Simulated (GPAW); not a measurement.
# TePb2S (P4/mmm) in GPAW: single point with LDA

Aim: the single point of TePb2S with LDA.

Program: GPAW 26.7.0. These are calculated values, not measurements. Logs are shortened: lines on timing, memory, paths and dates and some standing lists are left out, and cuts for length are marked. The log counts tension as positive stress, the text compression.

## 1. Starting point

Symmetry: P4/mmm, No. 123, tetragonal system. Conventional cell: a = 4.474 Å, b = 4.474 Å, c = 6.351 Å, α = 90.00°, β = 90.00°, γ = 90.00°. Pb (site symmetry 4/mmm) has 4 S at 3.16 Å and 2 Te at 3.18 Å as nearest neighbours. Pb (site symmetry 4/mmm) has 4 Te at 3.16 Å and 2 S at 3.18 Å as nearest neighbours. Around Te (site symmetry 4/mmm) lie 6 Pb at 3.16 to 3.18 Å. S (site symmetry 4/mmm) is surrounded by 6 Pb at 3.16 to 3.18 Å.

The cell comes from a database or a generator and needn't be the stable form of this composition.

## 2. Single point, LDA

run.py reads:

```python
from ase import Atoms
from ase.dft.bandgap import bandgap
from ase.io import write
from ase.units import GPa
from gpaw import GPAW, PW

atoms = Atoms(['Pb', 'Pb', 'Te', 'S'],
              cell=[[4.474494, 0.0, 0.0],
                    [0.0, 4.474494, 0.0],
                    [0.0, 0.0, 6.350853]],
              scaled_positions=[[0.5, 0.5, 0.5],
                                [0.0, 0.0, 0.0],
                                [0.5, 0.5, 0.0],
                                [0.0, 0.0, 0.5]],
              pbc=True)

calc = GPAW(mode=PW(450),
            xc='LDA',
            kpts={'size': (5, 5, 4), 'gamma': True},
            occupations={'name': 'fermi-dirac', 'width': 0.05},
            nbands=33,
            maxiter=120,
            txt='gpaw.txt')
atoms.calc = calc
energy = atoms.get_potential_energy()
forces = atoms.get_forces()
stress = atoms.get_stress()
calc.write('gs.gpw')
write('result.traj', atoms)
print(f'Energy: {energy:.6f} eV')
print('Forces (eV/A):')
print(forces.round(4))
print('Stress (GPa):', (stress / GPa).round(3))
print('Fermi level:', round(calc.get_fermi_level(), 4), 'eV')
print(f'Gap: {bandgap(calc)[0]:.4f} eV, direct: {bandgap(calc, direct=True)[0]:.4f} eV')
```

Potentials or basis: the program's PAW data sets (release 1.2.1) made for this functional, pw.

Run with:

```sh
OMP_NUM_THREADS=1 python run.py
```

gpaw.txt:

```text
__  _  _
 | _ |_)|_||  |
 |__||  | ||/\| - 26.7.0

Input parameters:
  mode=PW(ecut=450.00000000000006),
  kpts=MonkhorstPack(size=(5, 5, 4), gamma=True),
  maxiter=120,
  nbands=33,
  occupations=Occupations(name='fermi-dirac', width=0.05),
  xc=XC(name='LDA')

Diagonalizing LCAO Hamiltonian
Converting LCAO to pw mode
    .----------.
   /|          |
  / |          |
 *  |          |
 |  |          |
 |  |          |
 |  |   Pb     |
 S  |          |
 |  .----------.
 | /    Te    /
 |/          /
 Pb---------*

Atoms  # Å, Bohr magnetons
|   | symbol |        x |        y |        z |    initial magnetic moments |
|---|--------|----------|----------|----------|-----------------------------|
| 0 |     Pb | 2.237247 | 2.237247 | 3.175426 | ( 0.0000,  0.0000,  0.0000) |
| 1 |     Pb | 0.000000 | 0.000000 | 0.000000 | ( 0.0000,  0.0000,  0.0000) |
| 2 |     Te | 2.237247 | 2.237247 | 0.000000 | ( 0.0000,  0.0000,  0.0000) |
| 3 |      S | 0.000000 | 0.000000 | 3.175426 | ( 0.0000,  0.0000,  0.0000) |

Unit cell  # Å
| periodic |        x |        y |        z |  lengths |    angles |
|----------|----------|----------|----------|----------|-----------|
|      yes | 4.474494 | 0.000000 | 0.000000 | 4.474494 | 90.000000 |
|      yes | 0.000000 | 4.474494 | 0.000000 | 4.474494 | 90.000000 |
|      yes | 0.000000 | 0.000000 | 6.350853 | 6.350853 | 90.000000 |

Number of symmetries: 16
Symmetry operations  # r_c * U_cc + t_c -> r_c
|    | kind |            matrix            |
|----|------|------------------------------|
|  0 |  E   |  1, 0, 0,  0, 1, 0,  0, 0, 1 |
|  1 |  σ   |  1, 0, 0,  0, 1, 0,  0, 0,-1 |
|  2 |  σ   |  1, 0, 0,  0,-1, 0,  0, 0, 1 |
|  3 |  C2  |  1, 0, 0,  0,-1, 0,  0, 0,-1 |
|  4 |  σ   |  0, 1, 0,  1, 0, 0,  0, 0, 1 |
|  5 |  C2  |  0, 1, 0,  1, 0, 0,  0, 0,-1 |
|  6 |  C4  |  0, 1, 0, -1, 0, 0,  0, 0, 1 |
|  7 |  S4  |  0, 1, 0, -1, 0, 0,  0, 0,-1 |
|  8 |  C4  |  0,-1, 0,  1, 0, 0,  0, 0, 1 |
|  9 |  S4  |  0,-1, 0,  1, 0, 0,  0, 0,-1 |
| 10 |  σ   |  0,-1, 0, -1, 0, 0,  0, 0, 1 |
| 11 |  C2  |  0,-1, 0, -1, 0, 0,  0, 0,-1 |
| 12 |  σ   | -1, 0, 0,  0, 1, 0,  0, 0, 1 |
| 13 |  C2  | -1, 0, 0,  0, 1, 0,  0, 0,-1 |
| 14 |  C2  | -1, 0, 0,  0,-1, 0,  0, 0, 1 |
| 15 |  i   | -1, 0, 0,  0,-1, 0,  0, 0,-1 |

BZ-sampling:
  Number of BZ points: 100
  Number of IBZ points: 18

  Monkhorst-Pack size: [5, 5, 4]
  Monkhorst-Pack shift: [0.0, 0.0, 0.125]

K-points  # in reciprocal-cell coordinates
|     |                                coordinates |     weight |
|-----|--------------------------------------------|------------|
|   0 | (  0.00000000,   0.00000000,   0.00000000) | 0.01000000 |
|   1 | (  0.00000000,   0.00000000,   0.25000000) | 0.02000000 |
|   2 | (  0.00000000,   0.00000000,   0.50000000) | 0.01000000 |
|   3 | (  0.20000000,   0.00000000,   0.00000000) | 0.04000000 |
|   4 | (  0.20000000,   0.00000000,   0.25000000) | 0.08000000 |
|   5 | (  0.20000000,   0.00000000,   0.50000000) | 0.04000000 |
|   6 | (  0.20000000,   0.20000000,   0.00000000) | 0.04000000 |
|   7 | (  0.20000000,   0.20000000,   0.25000000) | 0.08000000 |
|   8 | (  0.20000000,   0.20000000,   0.50000000) | 0.04000000 |
|   9 | (  0.40000000,   0.00000000,   0.00000000) | 0.04000000 |
| ... |                                            |            |
|  17 | (  0.40000000,   0.40000000,   0.50000000) | 0.04000000 |

Plane wave coefficients: 2774
Cutoff: 450.00000000000006 eV

Spin-components: 1 (collinear spins)
Bands:           33
Projectors:      22
Spin-degeneracy: 2
Datatype:        complex128

Parallelization:
  kpt:    1
  domain: 1
  band:   1

Density:
  Valence electrons: 40.0
  Components: 1
  Grid points: [24 24 32]
  Charge: 0.0  # |e|

Potential:
  Grid points: [24 24 32]

species:
  Pb:
    name:    Lead
    Z:       82.0
    valence: 14
    core:    68
    charge:  0.0  # [|e|]
    compensation charges:
      type: gauss
      rc: 0.38  # [Å]
      lmax: 2
    cutoffs:
      filter: 2.36  # [Å]
      core: 2.43  # [Å]
    projectors
    | kind |    occ | energy [eV] | rcut [Å] |
    |------|--------|-------------|----------|
    |   6s |  2.000 |     -12.249 |    1.259 |
    |   6p |  2.000 |      -3.713 |    1.275 |
    |   5d | 10.000 |     -21.326 |    1.217 |
    |    s |        |      14.962 |    1.259 |
    |    p |        |      23.498 |    1.275 |
    |    d |        |       5.885 |    1.217 |

    Using partial waves for Pb as LCAO basis

  Te:
    name:    Tellurium
    Z:       52.0
    valence: 6
    core:    46
    charge:  0.0  # [|e|]
    compensation charges:
      type: gauss
      rc: 0.36  # [Å]
      lmax: 2
    cutoffs:
      filter: 2.09  # [Å]
      core: 3.17  # [Å]
    projectors
    | kind |    occ | energy [eV] | rcut [Å] |
    |------|--------|-------------|----------|
    |   5s |  2.000 |     -15.337 |    1.180 |
    |   5p |  4.000 |      -6.113 |    1.196 |
    |    s |        |      11.875 |    1.180 |
    |    p |        |      21.098 |    1.196 |
    |    d |        |       0.000 |    1.238 |

    Using partial waves for Te as LCAO basis

  S:
    name:    Sulfur
    Z:       16.0
    valence: 6
    core:    10
    charge:  0.0  # [|e|]
    compensation charges:
      type: gauss
      rc: 0.24  # [Å]
      lmax: 2
    cutoffs:
      filter: 1.77  # [Å]
      core: 1.66  # [Å]
    projectors
    | kind |    occ | energy [eV] | rcut [Å] |
    |------|--------|-------------|----------|
    |   3s |  2.000 |     -17.278 |    0.974 |
    |   3p |  4.000 |      -7.106 |    0.979 |
    |    s |        |       9.933 |    0.974 |
    |    p |        |      20.105 |    0.979 |
    |    d |        |       0.000 |    0.900 |

    Using partial waves for S as LCAO basis

Reference energy: -1329403.947348  # eV

eigensolver:
  PPCG
  Converge bands: occupied
  niter=2

density mixing:
  MSR1-Mixer
  Pratt-step length: 0.05
  Maximum mixing coefficient: 0.75
  Old densities: 10
  SVD Regularization: 0.005
  Good broyden scale: 1.0
  Trust region scale: 1.0
  Backstep threshold: 4.0
  History deletion threshold: 6.0
  Fourier metric: weight=20.0, sigma=0.015

occupation numbers:
  Fermi-Dirac:
    width: 0.0500  # eV

poisson solver:
  ecut: 3600.0000000000005  # eV

xc functional:
  name: None

convergence criteria:
- Maximum [total energy] change in last 3 cyles: 0.0005 eV / valence electron
- Maximum integral of absolute [dens]ity change: 0.0001 electrons / valence electron
- Maximum integral of absolute [eigenst]ate change: 4e-08 eV^2 / valence electron
maximum number of iterations: 120

SCF iterations
|iter     | |      energy | eigst |  dens |
|---------|-|-------------|-------|-------|
|iter:   1| |  -19.459130 | -0.13 |       |
|iter:   2| |  -19.284810 | -1.87 | -1.23 |
|iter:   3| |  -18.780494 | -1.83 | -1.28 |
|iter:   4| |  -18.773970 | -3.69 | -1.81 |
|iter:   5| |  -18.771965c| -4.37 | -2.13 |
|iter:   6| |  -18.771657c| -4.64 | -2.73 |
|iter:   7| |  -18.771655c| -6.20 | -3.33 |
|iter:   8| |  -18.771656c| -7.32 | -4.11c|
|iter:   9| |  -18.771656c| -7.44c| -4.71c|

Converged in 9 steps
Energy contributions relative to reference atoms: (reference = -1329403.947348)

Energy contributions:
  Kinetic:          22.687711
  Coulomb:         -25.679587
  Zero:              0.149396
  External:          0.000000
  Xc:              -15.929111
  Entropy:          -0.000130
  Spinorbit:         0.000000
  ----------------------------
  Free energy:     -18.771721
  Extrapolated:    -18.771656

dipole moment: (-33.332108, -33.332108, -54.198261)  # |e|*Ang

Fermi level: 4.975
Eigenvalues  # (at kpt = [0.000, 0.000, 0.000])
| band index |      eig [eV] | occ [0-2] |
|------------|---------------|-----------|
|          0 |       -11.894 |     2.000 |
|        ... |               |           |
|         12 |        -2.499 |     2.000 |
|         13 |        -1.048 |     2.000 |
|         14 |         0.438 |     2.000 |
|         15 |         2.082 |     2.000 |
|         16 |         2.082 |     2.000 |
|         17 |         3.356 |     2.000 |
[... 8 lines left out ...]
|         26 |        10.822 |     0.000 |
|         27 |        11.183 |     0.000 |
|        ... |               |           |
|         32 |        13.406 |     0.000 |

Gap: 0.711 eV
Transition (v -> c):
  (s=0, k=10, n=19, [0.40, 0.00, 0.25]) -> (s=0, k=11, n=20, [0.40, 0.00, 0.50])
Direct/indirect transitions are different
Direct gap: 0.718 eV
Transition at: (s=0, k=11, n=19, [0.40, 0.00, 0.50])

Forces  # eV/Ang
|        x |        y |       z |
|----------|----------|---------|
|  0.00000 |  0.00000 | 0.00000 |  # Pb   0
|  0.00000 |  0.00000 | 0.00000 |  # Pb   1
|  0.00000 |  0.00000 | 0.00000 |  # Te   2
| -0.00000 | -0.00000 | 0.00000 |  # S    3

Stress tensor  # eV/Ang^3
|        x |        y |        z |
|----------|----------|----------|
| 0.030218 | 0.000000 | 0.000000 |
| 0.000000 | 0.030218 | 0.000000 |
| 0.000000 | 0.000000 | 0.029469 |

# Writing to gs.gpw (mode='')
```

It took 26 s on 1 thread of Arm Neoverse V2, shared host; peak memory 0.19 GiB.

Results:

| Quantity | Value |
| --- | --- |
| Free energy | -18.7717 eV |
| Pressure | -4.8 GPa |
| Band gap on the k mesh | 0.71 eV, indirect (least direct gap 0.72 eV) |

Caveat: the cutoff is short for stress and forces, so pressures can be off by a GPa or more; spin-orbit coupling is left out, which as a rule narrows the gap of such compounds by several tenths of an eV; an odd mesh through Γ misses points on the zone boundary, where band edges often lie.
